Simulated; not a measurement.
# BiRh: what a guessed cell relaxes into

Aim: relax a trial structure of BiRh and see where it ends.

Program: an electronic-structure code. Level of theory: DFT PBE, scalar-relativistic, plane waves, PAW. These are calculated values, not measurements.

### 1 The structure to begin with

The structure is tetragonal, space group P4/mmm (No. 123). The conventional cell has a = 4.777 Å, b = 4.777 Å, c = 14.000 Å, α = 90.00°, β = 90.00°, γ = 90.00°. Bi (site symmetry 4/mmm) has 4 Rh at 3.38 Å as nearest neighbours. Rh (site symmetry 4/mmm) has 4 Bi at 3.38 Å as nearest neighbours.

As a file:

```
CELL_PARAMETERS angstrom
3.37810 -3.37810 0.00000
3.37810 3.37810 0.00000
0.00000 0.00000 14.00000
ATOMIC_POSITIONS crystal
Bi 0.00000 0.50000 0.50000
Rh 0.50000 0.00000 0.50000
```

A structure generator made this guess: ordered sheet modelled on a layer of Sb (1 of 2 Bi to Rh). Lengths come from tabulated atomic sizes and are only a guess.

It is a sheet, periodic along a and b, with vacuum along c; volumes and pressures of the box carry no meaning, and space groups named for it are those of the box.

### 2 The guess as it stands, on a coarse mesh

input.yaml reads:

```yaml
crystal:
  lattice:
    - [3.37809681, -3.37809681, 0.0]
    - [3.37809681, 3.37809681, 0.0]
    - [0.0, 0.0, 14.0]
  atoms:
    - { symbol: Bi, position: [0.0, 0.5, 0.5] }
    - { symbol: Rh, position: [0.5, 0.0, 0.5] }
  periodic: [true, true, false]
basis:
  ecutwfc: 420
kpoints:
  mp_grid: { grid: [4, 4, 1] }
hamiltonian:
  xc: pbe
scf:
  occupations: { method: gaussian, width: 0.1 }
  lower_state_search: "off"
output:
  forces: true
  stress: true
  eigenvalues: true
```

Command:

```
dft run input.yaml --threads 1 --pin off --max-ram 2048MiB --backend cpu --events-out ev --progress --plain --runs-dir out
```

What it wrote, cut to the lines that bear on the results:

```text
[...]
SCF converged after 8 iterations
Free energy (F): -18794.849580 eV
[...]
E sigma→0 (E₀):  -18794.831336 eV
Entropy (-TS):   -0.036488 eV (-18.244 meV/atom)
Fermi energy:    -4.802524 eV
[...]
--- Forces (eV/Å), atoms counted from 1 ---
  atom   1  Bi    -0.00000000     0.00000000     0.00000000
  atom   2  Rh    -0.00000000     0.00000000     0.00000000
[...]
--- 2D stress c σ (N/m, compression-positive) ---
       -6.002259      -0.000000       0.000000
        0.000000      -6.002259       0.000000
        0.000000       0.000000       0.000000
  P = ½ c Tr σ = -6.0023 N/m
--- Band table (eV; the first three rows and the last of 6) ---
  k-point 0: bands = ["-81.6135", "-49.6276", "-49.6276", "-49.3957", "-27.6747", "-27.6279", "-27.6279", "-27.5053", "-27.5033", "-15.0501", "-5.5897", "-5.4763", "-5.3984", "-5.1749", "-5.1749", "-5.0992", "-4.5329", "-4.5329", "-3.8097", "-0.4572"]
[...]
```

It took 4.8 s on 1 thread of Arm Neoverse V1, shared host; peak memory 0.55 GiB.

Read-out: largest force 0.00 eV/Å, gap on this mesh none (metal). A cheap, loose relaxation comes first.

### 3 Coarse relaxation

input.yaml, as its differences from that of step 2:

```diff
@@ -22 +22,6 @@
   eigenvalues: true
+relax:
+  adjacent_minimum: "off"
+  f_tol: 0.04
+  max_steps: 70
+  cell: { stress_2d_tol: 0.16 }
```

Command:

```
dft run input.yaml --threads 1 --pin off --max-ram 2048MiB --backend cpu --events-out ev --progress --plain --runs-dir out
```

What it wrote:

```text
Warning: crystal.periodic: the lattice vector that does not repeat stood 0.000° off the slab's normal, 14.000 Å along it as the deck builds it. The run solves the slab on a vector along the normal, 23.800 Å long, with every atom where it was (on the deck's vector they left 14.00 Å outside them, and the widest stretch free of ions among them is 0.00 Å). A fractional position that the run reports is one of the run's cell, which starts as this one, and not of the deck's: it goes into a deck with that cell's vectors. The slab on that cell runs as it stands in a deck that lists each atom with its symbol and moment, types crystal.periodic and leaves out crystal.checkpoint, crystal.saddle_side, crystal.structure_sha256, crystal.space_group, crystal.setting, crystal.reduce_to_primitive, crystal.supercell, crystal.defects and each atom's wyckoff. Where those keys changed the vectors of the plane, lay the indices of each lattice_plane and lattice_line anew on these rows. Along the normal they count this vector already. An outside_sphere can name other atoms there (type this run's as sites). In the order of the run's atom list the slab is: crystal.lattice: [[3.37809681, -3.37809681, 0.0], [3.37809681, 3.37809681, 0.0], [-0.0, 0.0, 23.8]]; position: [0.0, 0.5000000000000001, 0.2941176470588235]; position: [0.5000000000000001, 0.0, 0.2941176470588235];
Warning: RAYON_NUM_THREADS=1 ignored (pool sized by the plan → 1); use --threads N
crystal.periodic: the lattice vector that does not repeat stood 0.000° off the slab's normal, 14.000 Å along it as the deck builds it. The run solves the slab on a vector along the normal, 23.800 Å long, with every atom where it was (on the deck's vector they left 14.00 Å outside them, and the widest stretch free of ions among them is 0.00 Å). A fractional position that the run reports is one of the run's cell, which starts as this one, and not of the deck's: it goes into a deck with that cell's vectors. The slab on that cell runs as it stands in a deck that lists each atom with its symbol and moment, types crystal.periodic and leaves out crystal.checkpoint, crystal.saddle_side, crystal.structure_sha256, crystal.space_group, crystal.setting, crystal.reduce_to_primitive, crystal.supercell, crystal.defects and each atom's wyckoff. Where those keys changed the vectors of the plane, lay the indices of each lattice_plane and lattice_line anew on these rows. Along the normal they count this vector already. An outside_sphere can name other atoms there (type this run's as sites). In the order of the run's atom list the slab is: crystal.lattice: [[3.37809681, -3.37809681, 0.0], [3.37809681, 3.37809681, 0.0], [-0.0, 0.0, 23.8]]; position: [0.0, 0.5000000000000001, 0.2941176470588235]; position: [0.5000000000000001, 0.0, 0.2941176470588235];
Engine: dft, aarch64-unknown-linux-gnu
Pseudopotentials: kind: paw
Pseudopotential: Bi, paw, valence charge 15, recommended cutoff 420 eV (normal), Bi.paw
Pseudopotential: Rh, paw, valence charge 17, recommended cutoff 420 eV (normal), Rh.paw
Functional definition: PBE
  parameter kappa = 0.804
  parameter beta = 0.06672455060314922
  exchange = pbe_x(kappa = kappa, mu = beta*pi^2/3)
  correlation = pbe_c(beta = beta)
Crystal: 2 atoms, lattice volume = 543.189 Å³
Basis set: ecut = 420 eV, 10575 PW (Γ), exchange–correlation on 64×64×320 points (8 copies of the dense FFT grid, shifted against one another)
Bands: 20, of which v1, the nominal top of the filled ones, is band 16 counted from 1 (15 counted from 0)
Symmetry: 16 space group operations
Space group: P4/mmm (ITA 123), of the structure as read, at distance tolerance 8.2e-5 Å
k-points: 6 of 16
Non-local potential: Bi, projectors of the file, l = 0: 2, l = 1: 2, l = 2: 2, l = 3: 2
Non-local potential: Rh, projectors of the file, l = 0: 3, l = 1: 2, l = 2: 2, l = 3: 1
PAW form: soft (Blöchl's): semilocal exchange-correlation on the pseudo side does not see the compensation charge
PAW one-centre angular grid: Bi, 590 points (default); XC on 64 Gauss nodes
PAW one-centre angular grid: Rh, 590 points (default); XC on 64 Gauss nodes
Initial density: superposition of atomic densities (neutral atoms: chi_scale 0, normalization atom), corrected by the library's trained network
Initial wavefunctions: pseudopotential atomic-orbital guess
Functional: x = pbe(κ = 0.804, μ = 0.2195149727645171), c = pbe(β = 0.06672455060314922)
SCF iter   1: F=—  HF=-18794.860005 eV  |F-HF|=—  |Δ(HF+E_count)|=         —  Δρ=5.71e-3  dr2=2.05e-1  ethr=1.77e-3  ⟨swp⟩=10.7  Hψ=806  notcnv=0
preconditioner: auto → LDOS  [metal: Δε(μ)=0.062 eV  Ē_g=4.239 eV  σ=0.100 eV  W_gap=0.32  n_scr=48 (ndim 8)  ℏωp=6.0 eV  f_vac=0.792  D(μ)=5.29/eV (n_scr^D=14)  β→1.0]
SCF iter   2: F=—  HF=-18794.891512 eV  |F-HF|=—  |Δ(HF+E_count)|=   3.15e-2  Δρ=1.20e-2  dr2=6.64e-1  ethr=6.41e-4  ⟨swp⟩=3.5  Hψ=266  notcnv=0  recentre
SCF iter   3: F=—  HF=-18794.851903 eV  |F-HF|=—  |Δ(HF+E_count)|=   3.96e-2  Δρ=3.03e-3  dr2=3.15e-2  ethr=6.41e-4  ⟨swp⟩=2.5  Hψ=156  notcnv=0
SCF iter   4: F=—  HF=-18794.849550 eV  |F-HF|=—  |Δ(HF+E_count)|=   2.35e-3  Δρ=5.62e-4  dr2=1.24e-3  ethr=9.84e-5  ⟨swp⟩=2.0  Hψ=185  notcnv=0
SCF iter   5: F=—  HF=-18794.849522 eV  |F-HF|=—  |Δ(HF+E_count)|=   2.82e-5  Δρ=1.49e-4  dr2=9.09e-5  ethr=3.87e-6  ⟨swp⟩=2.7  Hψ=176  notcnv=0
SCF iter   6: F=—  HF=-18794.849574 eV  |F-HF|=—  |Δ(HF+E_count)|=   5.24e-5  Δρ=3.58e-5  dr2=1.23e-5  ethr=2.84e-7  ⟨swp⟩=2.7  Hψ=199  notcnv=0
SCF iter   7: F=—  HF=-18794.849579 eV  |F-HF|=—  |Δ(HF+E_count)|=   4.88e-6  Δρ=5.45e-6  dr2=2.47e-7  ethr=3.85e-8  ⟨swp⟩=2.2  Hψ=196  notcnv=0
SCF iter   8: F=-18794.849580 eV  HF=-18794.849580 eV  |F-HF|=2.37e-8  |Δ(HF+E_count)|=   3.44e-7  Δρ=3.28e-6  dr2=4.12e-8  ethr=3.13e-10  ⟨swp⟩=12.3  Hψ=742  notcnv=0
SCF 1 converged in 8 iterations: F = -18794.849580 eV  dr2 = 4.12e-8
relax step   1: F+E_penalty+E_count = -18794.84957972 eV  Δ(F+E_penalty+E_count) = +0.000e0 eV  max|allowed force component| = 7.573e-29 eV/Å  Δτ_max = 0.0000 Å  P = -6.002 N/m  Ω = 543.189 Å³  fix = [c, alpha, beta]  reactions: c +0.000 N/m  (8 SCF iters, dr2 threshold 1.00e-7 eV, accepted)
Crystal: 2 atoms, lattice volume = 491.519 Å³
Basis set: ecut = 420 eV, 9639 PW (Γ), exchange–correlation on 64×64×320 points (8 copies of the dense FFT grid, shifted against one another)
Initial density: handed on by an earlier stage of this run
Initial wavefunctions: those handed on with the density
iter 1 solved again at ethr=1.01e-4 eV; its pass at ethr=3.10e-3 eV (dr2=3.22e-2 eV) is discarded
SCF iter   1: F=—  HF=-18795.711873 eV  |F-HF|=—  |Δ(HF+E_count)|=         —  Δρ=2.51e-3  dr2=3.26e-2  ethr=1.01e-4  ⟨swp⟩=2.0  Hψ=975  notcnv=0
preconditioner: auto → LDOS  [insulator: Δε(μ)=0.197 eV  Ē_g=4.498 eV  σ=0.100 eV  W_gap=0.51  n_scr=40 (ndim 8)  ℏωp=6.3 eV  f_vac=0.792  D(μ)=5.47/eV (n_scr^D=22)  ε∞_Penn≈2.9  β→1.0]
SCF iter   2: F=—  HF=-18795.711158 eV  |F-HF|=—  |Δ(HF+E_count)|=   7.15e-4  Δρ=3.81e-3  dr2=4.34e-2  ethr=1.01e-4  ⟨swp⟩=2.3  Hψ=227  notcnv=0
SCF iter   3: F=—  HF=-18795.705615 eV  |F-HF|=—  |Δ(HF+E_count)|=   5.54e-3  Δρ=4.80e-4  dr2=5.39e-4  ethr=1.01e-4  ⟨swp⟩=1.7  Hψ=138  notcnv=0
SCF iter   4: F=—  HF=-18795.705809 eV  |F-HF|=—  |Δ(HF+E_count)|=   1.93e-4  Δρ=1.55e-4  dr2=8.08e-5  ethr=1.68e-6  ⟨swp⟩=3.3  Hψ=246  notcnv=0
SCF iter   5: F=—  HF=-18795.705958 eV  |F-HF|=—  |Δ(HF+E_count)|=   1.49e-4  Δρ=3.86e-5  dr2=4.24e-6  ethr=2.52e-7  ⟨swp⟩=3.2  Hψ=246  notcnv=0
SCF iter   6: F=—  HF=-18795.705962 eV  |F-HF|=—  |Δ(HF+E_count)|=   4.51e-6  Δρ=9.36e-6  dr2=5.82e-7  ethr=1.32e-8  ⟨swp⟩=2.7  Hψ=216  notcnv=0
SCF iter   7: F=-18795.705963 eV  HF=-18795.705963 eV  |F-HF|=6.64e-8  |Δ(HF+E_count)|=   4.12e-7  Δρ=3.91e-6  dr2=1.28e-7  ethr=6.25e-10  ⟨swp⟩=10.8  Hψ=714  notcnv=0
SCF 2 converged in 7 iterations: F = -18795.705963 eV  dr2 = 1.28e-7
relax step   2: F+E_penalty+E_count = -18795.70596277 eV  Δ(F+E_penalty+E_count) = -8.564e-1 eV  max|allowed force component| = 1.578e-30 eV/Å  Δτ_max = 0.0000 Å  P = -6.569 N/m  Ω = 491.519 Å³  energy of the carried Pulay correction = +1.347e-3 eV  fix = [c, alpha, beta]  reactions: c +0.000 N/m  (7 SCF iters, dr2 threshold 2.00e-7 eV, accepted)
Crystal: 2 atoms, lattice volume = 442.431 Å³
Basis set: ecut = 420 eV, 8623 PW (Γ), exchange–correlation on 64×64×320 points (8 copies of the dense FFT grid, shifted against one another)
iter 1 solved again at ethr=6.07e-5 eV; its pass at ethr=3.10e-3 eV (dr2=1.94e-2 eV) is discarded
SCF iter   1: F=—  HF=-18796.568893 eV  |F-HF|=—  |Δ(HF+E_count)|=         —  Δρ=2.28e-3  dr2=1.98e-2  ethr=6.07e-5  ⟨swp⟩=1.5  Hψ=968  notcnv=0
preconditioner: auto → LDOS  [insulator: Δε(μ)=0.314 eV  Ē_g=4.926 eV  σ=0.100 eV  W_gap=0.61  n_scr=40 (ndim 8)  ℏωp=6.6 eV  f_vac=0.792  D(μ)=6.02/eV (n_scr^D=30)  ε∞_Penn≈2.8  β→1.0]
SCF iter   2: F=—  HF=-18796.564745 eV  |F-HF|=—  |Δ(HF+E_count)|=   4.15e-3  Δρ=1.98e-3  dr2=8.28e-3  ethr=6.07e-5  ⟨swp⟩=2.5  Hψ=234  notcnv=0
SCF iter   3: F=—  HF=-18796.563845 eV  |F-HF|=—  |Δ(HF+E_count)|=   9.00e-4  Δρ=5.87e-4  dr2=1.52e-3  ethr=2.59e-5  ⟨swp⟩=2.8  Hψ=250  notcnv=0
SCF iter   4: F=—  HF=-18796.563961 eV  |F-HF|=—  |Δ(HF+E_count)|=   1.17e-4  Δρ=1.60e-4  dr2=1.89e-4  ethr=4.74e-6  ⟨swp⟩=1.7  Hψ=140  notcnv=0
SCF iter   5: F=—  HF=-18796.564075 eV  |F-HF|=—  |Δ(HF+E_count)|=   1.13e-4  Δρ=5.34e-5  dr2=1.82e-5  ethr=5.91e-7  ⟨swp⟩=3.2  Hψ=253  notcnv=0
SCF iter   6: F=—  HF=-18796.564079 eV  |F-HF|=—  |Δ(HF+E_count)|=   4.43e-6  Δρ=1.29e-5  dr2=1.23e-6  ethr=5.68e-8  ⟨swp⟩=1.8  Hψ=149  notcnv=0
SCF iter   7: F=-18796.564080 eV  HF=-18796.564080 eV  |F-HF|=9.43e-8  |Δ(HF+E_count)|=   1.10e-6  Δρ=4.16e-6  dr2=1.14e-7  ethr=6.25e-10  ⟨swp⟩=13.0  Hψ=800  notcnv=0
SCF 3 converged in 7 iterations: F = -18796.564080 eV  dr2 = 1.14e-7
relax step   3: F+E_penalty+E_count = -18796.56408040 eV  Δ(F+E_penalty+E_count) = -8.581e-1 eV  max|allowed force component| = 1.767e-28 eV/Å  Δτ_max = 0.0000 Å  P = -6.618 N/m  Ω = 442.431 Å³  energy of the carried Pulay correction = +2.758e-3 eV  fix = [c, alpha, beta]  reactions: c +0.000 N/m  (7 SCF iters, dr2 threshold 2.00e-7 eV, accepted)
[... 13 lines left out ...]
relax step   4: F+E_penalty+E_count = -18797.32883087 eV  Δ(F+E_penalty+E_count) = -7.648e-1 eV  max|allowed force component| = 7.573e-29 eV/Å  Δτ_max = 0.0000 Å  P = -5.677 N/m  Ω = 395.925 Å³  energy of the carried Pulay correction = +4.232e-3 eV  fix = [c, alpha, beta]  reactions: c +0.000 N/m  (8 SCF iters, dr2 threshold 2.00e-7 eV, accepted)
[... 12 lines left out ...]
relax step   5: F+E_penalty+E_count = -18797.83524322 eV  Δ(F+E_penalty+E_count) = -5.064e-1 eV  max|allowed force component| = 1.641e-28 eV/Å  Δτ_max = 0.0000 Å  P = -2.485 N/m  Ω = 352.000 Å³  energy of the carried Pulay correction = +5.764e-3 eV  fix = [c, alpha, beta]  reactions: c +0.000 N/m  (7 SCF iters, dr2 threshold 2.00e-7 eV, accepted)
[... 11 lines left out ...]
relax step   6: F+E_penalty+E_count = -18797.89484536 eV  Δ(F+E_penalty+E_count) = -5.960e-2 eV  max|allowed force component| = 5.650e-25 eV/Å  Δτ_max = 0.0000 Å  P = +0.584 N/m  Ω = 330.488 Å³  energy of the carried Pulay correction = +6.570e-3 eV  fix = [c, alpha, beta]  reactions: c +0.000 N/m  (6 SCF iters, dr2 threshold 2.00e-7 eV, accepted)
[... 11 lines left out ...]
relax step   7: F+E_penalty+E_count = -18797.89737896 eV  Δ(F+E_penalty+E_count) = -2.534e-3 eV  max|allowed force component| = 1.262e-28 eV/Å  Δτ_max = 0.0000 Å  P = +0.018 N/m  Ω = 333.902 Å³  energy of the carried Pulay correction = +6.439e-3 eV  fix = [c, alpha, beta]  reactions: c +0.000 N/m  (6 SCF iters, dr2 threshold 2.00e-7 eV, accepted)
Basis set: ecut = 420 eV, 6511 PW (Γ), exchange–correlation on 54×54×320 points (8 copies of the dense FFT grid, shifted against one another)
Initial wavefunctions: pseudopotential atomic-orbital guess (no wavefunctions were taken with the density)
iter 1 solved again at ethr=2.63e-7 eV; its pass at ethr=3.10e-3 eV (dr2=8.41e-5 eV) is discarded
SCF iter   1: F=—  HF=-18797.892867 eV  |F-HF|=—  |Δ(HF+E_count)|=         —  Δρ=2.55e-4  dr2=3.23e-5  ethr=2.63e-7  ⟨swp⟩=6.2  Hψ=1495  notcnv=0
preconditioner: auto → LDOS  [insulator: Δε(μ)=0.127 eV  Ē_g=6.490 eV  σ=0.100 eV  W_gap=0.53  n_scr=32 (ndim 8)  ℏωp=7.6 eV  f_vac=0.793  D(μ)=3.52/eV (n_scr^D=10)  ε∞_Penn≈2.4  β→1.0]
SCF iter   2: F=—  HF=-18797.892896 eV  |F-HF|=—  |Δ(HF+E_count)|=   2.87e-5  Δρ=9.06e-5  dr2=8.63e-6  ethr=1.01e-7  ⟨swp⟩=2.8  Hψ=231  notcnv=0
SCF iter   3: F=—  HF=-18797.892825 eV  |F-HF|=—  |Δ(HF+E_count)|=   7.13e-5  Δρ=1.57e-5  dr2=5.06e-7  ethr=2.70e-8  ⟨swp⟩=2.8  Hψ=256  notcnv=0
SCF iter   4: F=—  HF=-18797.892639 eV  |F-HF|=—  |Δ(HF+E_count)|=   1.86e-4  Δρ=2.98e-6  dr2=2.57e-8  ethr=1.58e-9  ⟨swp⟩=5.0  Hψ=350  notcnv=0
SCF iter   5: F=—  HF=-18797.892639 eV  |F-HF|=—  |Δ(HF+E_count)|=   5.01e-8  Δρ=1.02e-6  dr2=4.98e-9  ethr=8.02e-11  ⟨swp⟩=2.7  Hψ=203  notcnv=0
SCF iter   6: F=—  HF=-18797.892639 eV  |F-HF|=—  |Δ(HF+E_count)|=   2.45e-8  Δρ=6.33e-7  dr2=1.34e-9  ethr=1.56e-11  ⟨swp⟩=2.5  Hψ=211  notcnv=0
SCF iter   7: F=-18797.892639 eV  HF=-18797.892639 eV  |F-HF|=6.88e-10  |Δ(HF+E_count)|=   7.86e-9  Δρ=1.11e-7  dr2=3.31e-11  ethr=1.00e-12  ⟨swp⟩=10.8  Hψ=851  notcnv=0
SCF 8 converged in 7 iterations: F = -18797.892639 eV  dr2 = 3.31e-11
relax step   8: F+E_penalty+E_count = -18797.89263872 eV  Δ(F+E_penalty+E_count) = +4.740e-3 eV  max|allowed force component| = 2.272e-28 eV/Å  Δτ_max = 0.0000 Å  P = +0.020 N/m  Ω = 333.902 Å³  fix = [c, alpha, beta]  reactions: c +0.000 N/m  stress off target by 1.98e-2 N/m on what of the cell is left free  SCF on the basis re-selected at this cell (its energy is not comparable with the rows above)  (7 SCF iters)
basis re-selected at this cell: Δ(F+E_penalty+E_count) = +4.740e-3 eV, ΔP = +0.002 N/m vs the last step (what re-selecting the basis moved, of the pressure what is left beyond the Pulay correction that the steps carried, after the strain that the cell walked since its last selection, with what the two solves' SCF thresholds leave and, on support functions, any second-order correction that the steps lacked; it is no measure of the basis error at this ecutwfc). The dense FFT grid was sized anew with the basis: this SCF ran on 27×27×160 points, the steps before it on 32×32×160, so part of this shift can come from that change (see relax.cell in the input reference). This SCF's stress stands 1.98e-2 N/m from its target on what of the cell is left free (relax.cell.stress_2d_tol is 1.60e-1 N/m) and its largest allowed force component is 2.27e-28 eV/Å (relax.f_tol is 4.00e-2 eV/Å): within both
SCF converged after 7 iterations
Free energy (F): -18797.892639 eV
Harris-Foulkes:  -18797.892639 eV  (|F-HF|=6.88e-10)
Internal energy: -18797.875029 eV  (E = F + TS)
E sigma→0 (E₀):  -18797.883834 eV
Entropy (-TS):   -0.017610 eV (-8.805 meV/atom)
Fermi energy:    -4.725559 eV
--- Per-component energies (eV) ---
  E_band       = -859.663985
  E_kinetic    = 878.760825
  E_local      = -38685.948878  (includes V_loc(G=0)·N_el)
  E_nonlocal   = 920.532039
  E_hartree    = 18505.036455
  E_xc         = -370.532045
  E_vxc        = -419.336308  (∫ρ·V_xc dr)
  E_paw        = -14254.557555  (= ΣΔE_a)
  E_vpaw       = -563.744565  (= ΣTr[D̂ρ^β])
  E_aug_tail   = 0.000445  (compensation charges beyond the density's cutoff)
  E_ewald      = 14208.833685
  E_smearing   = -0.017610  (= −TS)
  E_closure    = 0.000000  (closes the sum)
  Σ components = -18797.892639   (vs F -18797.892639, Δ=0.00e0)
--- Forces (eV/Å), atoms counted from 1 ---
  atom   1  Bi    -0.00000000     0.00000000     0.00000000
  atom   2  Rh     0.00000000    -0.00000000     0.00000000
  max |Σ_I F_I| component: 3.53e-28 eV/Å
--- 2D stress c σ (N/m, compression-positive) ---
        0.019778       0.000000       0.000000
       -0.000000       0.019778       0.000000
        0.000000       0.000000       0.000000
  P = ½ c Tr σ = 0.0198 N/m
--- Band table (eV; the first three rows and the last of 6) ---
  k-point 0: bands = ["-82.3672", "-50.5682", "-50.5682", "-49.8714", "-27.9175", "-27.8902", "-27.8415", "-27.8113", "-27.8113", "-16.9024", "-7.4932", "-6.7930", "-6.5564", "-5.9179", "-5.9179", "-5.7961", "-3.7920", "-3.7920", "-1.1963", "-0.3063"]
  k-point 1: bands = ["-82.3670", "-50.5752", "-50.5696", "-49.8711", "-27.8987", "-27.8635", "-27.8205", "-27.8095", "-27.8018", "-16.3642", "-8.4316", "-7.8401", "-7.3343", "-6.1132", "-5.9281", "-5.3729", "-4.7835", "-1.5092", "-0.2721", "0.2211"]
  k-point 2: bands = ["-82.3667", "-50.5821", "-50.5710", "-49.8708", "-27.8832", "-27.8366", "-27.8296", "-27.8076", "-27.7588", "-15.6104", "-10.1784", "-8.5829", "-7.6248", "-6.1082", "-5.9383", "-5.3678", "-3.1465", "-1.4916", "0.9343", "1.1208"]
  k-point 5: bands = ["-82.3666", "-50.5776", "-50.5776", "-49.8699", "-27.9069", "-27.8769", "-27.8328", "-27.8328", "-27.7052", "-15.5640", "-7.6455", "-7.6455", "-6.3995", "-6.3995", "-6.0056", "-5.6142", "-4.7424", "-4.2858", "-2.7016", "1.1064"]
--- Relaxed structure (7 steps of the walk, 7 accepted, 1 SCFs on fresh bases) ---
  F+E_penalty+E_count = -18797.89263872 eV   max|allowed force component| = 2.272e-28 eV/Å   (the final SCF, on the basis selected at the relaxed cell)
  cell:  # Å, volume = 333.9018 Å³
    - [2.648536241883566, -2.648536241883566, 0.0]
    - [2.648536241883566, 2.648536241883566, 0.0]
    - [0.0, 0.0, 23.8]
  atoms:
    - { symbol: Bi, position: [0.0, 0.5000000000000002, 0.2941176470588235] }
    - { symbol: Rh, position: [0.5000000000000002, 0.0, 0.2941176470588235] }
```

It took 40 s on 1 thread of Arm Neoverse V1, shared host; peak memory 0.56 GiB.

Step by step:

| step | energy from step 1 (eV/cell) | largest force component (eV/Å) | area (Å²) |
| --- | --- | --- | --- |
| 1 | 0.0000 | 0.0000 | 22.823 |
| 2 | -0.8564 | 0.0000 | 20.652 |
| 3 | -1.7145 | 0.0000 | 18.590 |
| 4 | -2.4793 | 0.0000 | 16.635 |
| 5 | -2.9857 | 0.0000 | 14.790 |
| 6 | -3.0453 | 0.0000 | 13.886 |
| 7 | -3.0478 | 0.0000 | 14.029 |
| 8 | -3.0431 | 0.0000 | 14.029 |

Step 1 is the start. The plane-wave basis is chosen anew at step 8, where the geometry repeats and the energy can jump. The program itself set the box along c to 23.8 Å, to cut off the images.

|  | before | after |
| --- | --- | --- |
| a (Å) | 4.777 | 3.746 |
| b (Å) | 4.777 | 3.746 |
| γ (°) | 90.0 | 90.0 |
| area (Å²/atom) | 11.41 | 7.01 |
| thickness between outermost nuclei (Å) | 0.00 | 0.00 |
| shortest distance (Å) | 3.378 | 2.649 |
| layer group | p4/mmm (No. 61) | p4/mmm (No. 61) |

(Continued in part 2 of 2.)
